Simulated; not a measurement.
# PdPtAu: single points about a listed cell

How do energy, forces, pressure and gap of PdPtAu change under swapped elements, distortions that keep the symmetry? Each case is one self-consistent run.

Computed with an electronic-structure code (DFT PBEsol, scalar-relativistic, plane waves, PAW, unless a step's input says otherwise).

### 1 The structure to begin with

It takes space group P3m1 (No. 156, trigonal). Conventional cell: a = 2.850 Å, b = 2.850 Å, c = 6.986 Å, α = 90.00°, β = 90.00°, γ = 120.00°. Around Pd (site symmetry 3m) lie 3 Pt at 2.78 Å and 6 Pd at 2.85 Å and 3 Au at 2.86 Å. Pt (site symmetry 3m) has 3 Pd at 2.78 Å and 6 Pt at 2.85 Å and 3 Au at 2.91 Å as nearest neighbours. Au (site symmetry 3m) is surrounded by 6 Au at 2.85 Å and 3 Pd at 2.86 Å and 3 Pt at 2.91 Å.

Coordinates:

```
Pd Pt Au
1.0
     2.84952    0.00000    0.00000
    -1.42476    2.46775    0.00000
     0.00000    0.00000    6.98638
Pd Pt Au
1 1 1
Direct
  0.00000 0.00000 0.33796
  0.66667 0.33333 0.65909
  0.33333 0.66667 0.00295
```

The structure comes from the Materials Project (structure only).

### 2 Substitution of an element, cell strained: Au → Re, first probe

Against the listed cell: Re takes all sites of Au, and lengths are scaled by 1.022 as a first guess of the size; strain xx, yy, zz, yz, xz, xy = -0.4, -0.4, -0.4, +0.0, +0.0, +0.0 %.

input.yaml reads:

```yaml
crystal:
  lattice:
    - [2.9011712543, 0.0, 0.0]
    - [-1.4505856272, 2.5124880069, 0.0]
    - [0.0, 0.0, 7.1130231794]
  atoms:
    - { symbol: Pd, position: [0.0, 0.0, 0.337955] }
    - { symbol: Pt, position: [0.66666667, 0.33333333, 0.659091] }
    - { symbol: Re, position: [0.33333333, 0.66666667, 0.002954] }
basis:
  ecutwfc: 420
kpoints:
  mp_grid: { grid: [9, 9, 4] }
hamiltonian:
  xc: pbesol
scf:
  occupations: { method: gaussian, width: 0.1 }
output:
  forces: true
  stress: true
  eigenvalues: true
```

The run is started by

```sh
$ dft run input.yaml --threads 1 --pin off --max-ram 1331MiB --backend cpu --events-out ev --progress --plain --runs-dir out
```

Standard output, cut to the lines that bear on the results:

```text
Warning: RAYON_NUM_THREADS=1 ignored (pool sized by the plan → 1); use --threads N
[...]
Pseudopotentials: kind: paw
Pseudopotential: Pd, paw, valence charge 18, recommended cutoff 420 eV (normal), Pd.paw
Pseudopotential: Pt, paw, valence charge 18, recommended cutoff 420 eV (normal), Pt.paw
Pseudopotential: Re, paw, valence charge 15, recommended cutoff 420 eV (normal), Re.paw
Functional definition: PBEsol
[...]
Crystal: 3 atoms, lattice volume = 51.848 Å³
Basis set: ecut = 420 eV, 1019 PW (Γ), exchange–correlation on 40×40×96 points (8 copies of the dense FFT grid, shifted against one another)
Bands: 31, of which v1, the nominal top of the filled ones, is band 26 counted from 1 (25 counted from 0)
Symmetry: 6 space group operations
Space group: P3m1 (ITA 156), of the structure as read, at distance tolerance 3.7e-5 Å
k-points: 43 of 324 (time reversal used)
[...]
SCF iter   1: F=—  HF=-30026.611492 eV  |F-HF|=—  |Δ(HF+E_count)|=         —  Δρ=1.79e-2  dr2=3.60e-1  ethr=1.77e-3  ⟨swp⟩=5.3  Hψ=5029  notcnv=0
[...]
SCF iter   7: F=-30026.584225 eV  HF=-30026.584225 eV  |F-HF|=5.07e-8  |Δ(HF+E_count)|=   1.17e-7  Δρ=7.29e-6  dr2=6.67e-8  ethr=1.96e-10  ⟨swp⟩=5.0  Hψ=5211  notcnv=0
[...]
SCF converged after 7 iterations
Free energy (F): -30026.584225 eV
[...]
E sigma→0 (E₀):  -30026.574266 eV
Entropy (-TS):   -0.019917 eV (-6.639 meV/atom)
Fermi energy:    18.562838 eV
[...]
--- Forces (eV/Å), atoms counted from 1 ---
  atom   1  Pd    -0.00000000     0.00000000    -1.25033064
  atom   2  Pt     0.00000000    -0.00000000     1.61926867
  atom   3  Re    -0.00000000     0.00000000    -0.36901647
[...]
--- Stress (GPa, compression-positive) ---
      -34.066072       0.000000      -0.000000
        0.000000     -34.066072       0.000000
       -0.000000       0.000000     -32.998164
  P = ⅓ Tr σ = -33.7101 GPa (-337.101 kbar)
--- Band table (eV; the first three rows and the last of 43) ---
[...]
```

Run time: 13 s. Hardware: 1 thread of an x86-64 CPU, shared host; peak memory 0.36 GiB.

### 3 One element swapped, cell strained: Au → Re

Changes to input.yaml since step 2:

```diff
@@ -12,3 +12,3 @@
 kpoints:
-  mp_grid: { grid: [9, 9, 4] }
+  mp_grid: { grid: [18, 18, 6] }
 hamiltonian:
```

The run is started by

```sh
$ dft run input.yaml --threads 1 --pin off --max-ram 1331MiB --backend cpu --events-out ev --progress --plain --runs-dir out
```

Standard output, cut to the lines that bear on the results:

```text
Warning: RAYON_NUM_THREADS=1 ignored (pool sized by the plan → 1); use --threads N
[...]
[... 5 set-up lines as earlier in the session ...]
[...]
Crystal: 3 atoms, lattice volume = 51.848 Å³
Basis set: ecut = 420 eV, 1019 PW (Γ), exchange–correlation on 40×40×96 points (8 copies of the dense FFT grid, shifted against one another)
Bands: 31, of which v1, the nominal top of the filled ones, is band 26 counted from 1 (25 counted from 0)
[... 2 set-up lines as earlier in the session ...]
k-points: 202 of 1944 (time reversal used)
[...]
SCF iter   1: F=—  HF=-30026.631022 eV  |F-HF|=—  |Δ(HF+E_count)|=         —  Δρ=1.70e-2  dr2=3.10e-1  ethr=1.77e-3  ⟨swp⟩=5.3  Hψ=23654  notcnv=0
[...]
SCF iter   7: F=-30026.607258 eV  HF=-30026.607258 eV  |F-HF|=2.64e-8  |Δ(HF+E_count)|=   9.22e-8  Δρ=7.37e-6  dr2=4.41e-8  ethr=1.96e-10  ⟨swp⟩=5.1  Hψ=24442  notcnv=0
[...]
SCF converged after 7 iterations
Free energy (F): -30026.607258 eV
[...]
E sigma→0 (E₀):  -30026.598373 eV
Entropy (-TS):   -0.017770 eV (-5.923 meV/atom)
Fermi energy:    18.555255 eV
[...]
--- Forces (eV/Å), atoms counted from 1 ---
  atom   1  Pd    -0.00000000     0.00000000    -1.28940942
  atom   2  Pt     0.00000000    -0.00000000     1.65204741
  atom   3  Re    -0.00000000     0.00000000    -0.36267394
[...]
--- Stress (GPa, compression-positive) ---
      -34.182594       0.000000      -0.000000
        0.000000     -34.182594       0.000000
       -0.000000       0.000000     -33.085383
  P = ⅓ Tr σ = -33.8169 GPa (-338.169 kbar)
--- Band table (eV; the first three rows and the last of 202) ---
[...]
```

Run time: 50 s. Hardware: 1 thread of an x86-64 CPU, shared host; peak memory 0.53 GiB.

### 4 A distortion that keeps the symmetry

The change: strain xx, yy, zz, yz, xz, xy = -1.4, -1.4, +4.6, +0.0, +0.0, +0.0 %; atoms moved by 0.25 Å root mean square, at most 0.32 Å.

input.yaml reads:

```yaml
crystal:
  lattice:
    - [2.8109355463, 0.0, 0.0]
    - [-1.4054677732, 2.4343415915, 0.0]
    - [0.0, 0.0, 7.3109682613]
  atoms:
    - { symbol: Pd, position: [0.0, 0.0, 0.3426143013] }
    - { symbol: Pt, position: [0.66666667, 0.33333333, 0.613121344] }
    - { symbol: Au, position: [0.33333333, 0.66666667, 0.0442643546] }
basis:
  ecutwfc: 420
kpoints:
  mp_grid: { grid: [18, 18, 6] }
hamiltonian:
  xc: pbesol
scf:
  occupations: { method: gaussian, width: 0.1 }
output:
  forces: true
  stress: true
  eigenvalues: true
  populations: true
```

The run is started by

```sh
$ dft run input.yaml --threads 1 --pin off --max-ram 1331MiB --backend cpu --events-out ev --progress --plain --runs-dir out
```

Standard output, cut to the lines that bear on the results:

```text
Warning: RAYON_NUM_THREADS=1 ignored (pool sized by the plan → 1); use --threads N
[...]
[... 3 set-up lines as earlier in the session ...]
Pseudopotential: Au, paw, valence charge 19, recommended cutoff 420 eV (normal), Au.paw
[... 1 set-up line as earlier in the session ...]
[...]
Crystal: 3 atoms, lattice volume = 50.027 Å³
Basis set: ecut = 420 eV, 997 PW (Γ), exchange–correlation on 40×40×100 points (8 copies of the dense FFT grid, shifted against one another)
Bands: 33, of which v1, the nominal top of the filled ones, is band 28 counted from 1 (27 counted from 0)
[... 2 set-up lines as earlier in the session ...]
k-points: 202 of 1944 (time reversal used)
[...]
SCF iter   8: F=-32296.703266 eV  HF=-32296.703266 eV  |F-HF|=5.91e-9  |Δ(HF+E_count)|=   9.25e-9  Δρ=3.17e-6  dr2=8.14e-9  ethr=1.82e-10  ⟨swp⟩=6.5  Hψ=24554  notcnv=0
[...]
SCF converged after 8 iterations
Free energy (F): -32296.703266 eV
[...]
E sigma→0 (E₀):  -32296.688623 eV
Entropy (-TS):   -0.029285 eV (-9.762 meV/atom)
Fermi energy:    19.260482 eV
[...]
--- Forces (eV/Å), atoms counted from 1 ---
  atom   1  Pd     0.00000000    -0.00000000    -1.27047703
  atom   2  Pt    -0.00000000     0.00000000     2.86804302
  atom   3  Au     0.00000000     0.00000000    -1.59750174
[...]
--- Stress (GPa, compression-positive) ---
        0.964528       0.000000       0.000000
        0.000000       0.964528      -0.000000
        0.000000      -0.000000      10.236553
  P = ⅓ Tr σ = 4.0552 GPa (40.552 kbar)
--- Band table (eV; the first three rows and the last of 202) ---
[...]
--- Löwdin populations: 3 sites ---
  site symbol       q [e]
     0     Pd     17.3084
     1     Pt     18.1242
     2     Au     18.9146
  spilling = 0.011868 (of n_electrons = 55.000000)
```

Wall time 67 s (1 thread of an x86-64 CPU, shared host); peak memory 0.52 GiB.

By site:

```tsv
atom	Löwdin electrons
Pd1	17.31
Pt2	18.12
Au3	18.91
```

The Löwdin counts miss 0.65 of the 55 electrons, which the atomic orbitals do not span, so they are no charges.

### 5 A distortion that keeps the symmetry

Against the listed cell: strain xx, yy, zz, yz, xz, xy = +3.4, +3.4, +4.9, +0.0, +0.0, +0.0 %; atoms moved by 0.03 Å root mean square, at most 0.04 Å.

input.yaml reads:

```yaml
crystal:
  lattice:
    - [2.9461451764, 0.0, 0.0]
    - [-1.4730725882, 2.5514365659, 0.0]
    - [0.0, 0.0, 7.3280848947]
  atoms:
    - { symbol: Pd, position: [0.0, 0.0, 0.3329046277] }
    - { symbol: Pt, position: [0.66666667, 0.33333333, 0.6645366046] }
    - { symbol: Au, position: [0.33333333, 0.66666667, 0.0025587678] }
basis:
  ecutwfc: 420
kpoints:
  mp_grid: { grid: [18, 18, 6] }
hamiltonian:
  xc: pbesol
scf:
  occupations: { method: gaussian, width: 0.1 }
output:
  forces: true
  stress: true
  eigenvalues: true
  populations: true
```

The run is started by

```sh
$ dft run input.yaml --threads 1 --pin off --max-ram 1331MiB --backend cpu --events-out ev --progress --plain --runs-dir out
```

Standard output, cut to the lines that bear on the results:

```text
Warning: RAYON_NUM_THREADS=1 ignored (pool sized by the plan → 1); use --threads N
[...]
[... 5 set-up lines as earlier in the session ...]
[...]
Crystal: 3 atoms, lattice volume = 55.084 Å³
Basis set: ecut = 420 eV, 1057 PW (Γ), exchange–correlation on 40×40×100 points (8 copies of the dense FFT grid, shifted against one another)
Bands: 33, of which v1, the nominal top of the filled ones, is band 28 counted from 1 (27 counted from 0)
[... 1 set-up line as earlier in the session ...]
Space group: P3m1 (ITA 156), of the structure as read, at distance tolerance 3.8e-5 Å
k-points: 202 of 1944 (time reversal used)
[...]
SCF iter   8: F=-32296.830158 eV  HF=-32296.830158 eV  |F-HF|=4.08e-8  |Δ(HF+E_count)|=   2.54e-8  Δρ=4.90e-6  dr2=4.73e-8  ethr=1.82e-10  ⟨swp⟩=6.7  Hψ=24377  notcnv=0
[...]
SCF converged after 8 iterations
Free energy (F): -32296.830158 eV
[...]
E sigma→0 (E₀):  -32296.817734 eV
Entropy (-TS):   -0.024849 eV (-8.283 meV/atom)
Fermi energy:    16.654948 eV
[...]
--- Forces (eV/Å), atoms counted from 1 ---
  atom   1  Pd     0.00000000    -0.00000000     0.31233276
  atom   2  Pt    -0.00000000    -0.00000000    -0.26896244
  atom   3  Au     0.00000000     0.00000000    -0.04325400
[...]
--- Stress (GPa, compression-positive) ---
      -23.566364       0.000000       0.000000
        0.000000     -23.566364       0.000000
        0.000000       0.000000     -22.900699
  P = ⅓ Tr σ = -23.3445 GPa (-233.445 kbar)
--- Band table (eV; the first three rows and the last of 202) ---
[...]
--- Löwdin populations: 3 sites ---
  site symbol       q [e]
     0     Pd     17.3479
     1     Pt     18.1194
     2     Au     18.8822
  spilling = 0.011827 (of n_electrons = 55.000000)
```

Run time: 71 s. Hardware: 1 thread of an x86-64 CPU, shared host; peak memory 0.54 GiB.

By site:

```tsv
atom	Löwdin electrons
Pd1	17.35
Pt2	18.12
Au3	18.88
```

The Löwdin counts miss 0.65 of the 55 electrons, which the atomic orbitals do not span, so they are no charges.

### 6 Results

| step | case | energy (meV/atom) | pressure (GPa) | largest force (eV/Å) | gap on the mesh (eV) |
| --- | --- | --- | --- | --- | --- |
| 3 | one element swapped, cell strained: Au → Re | n/a | -33.8 | 1.65 | 0.00 |
| 4 | a distortion that keeps the symmetry | +0.0 | 4.1 | 2.87 | 0.00 |
| 5 | a distortion that keeps the symmetry | -43.0 | -23.3 | 0.31 | 0.00 |

Energies are counted from step 4, with the smearing taken to zero. Other atoms or functionals have another zero of energy (n/a). A gap of 0.00 means none on the mesh at this level.

In words: Among the distorted cells of the listed formula and level the largest force, 2.87 eV/Å, acts on Pt2 in step 4. The distorted cells of the listed formula and level show no gap on the mesh. Spin-orbit coupling is left out for Au, Pt, Re.
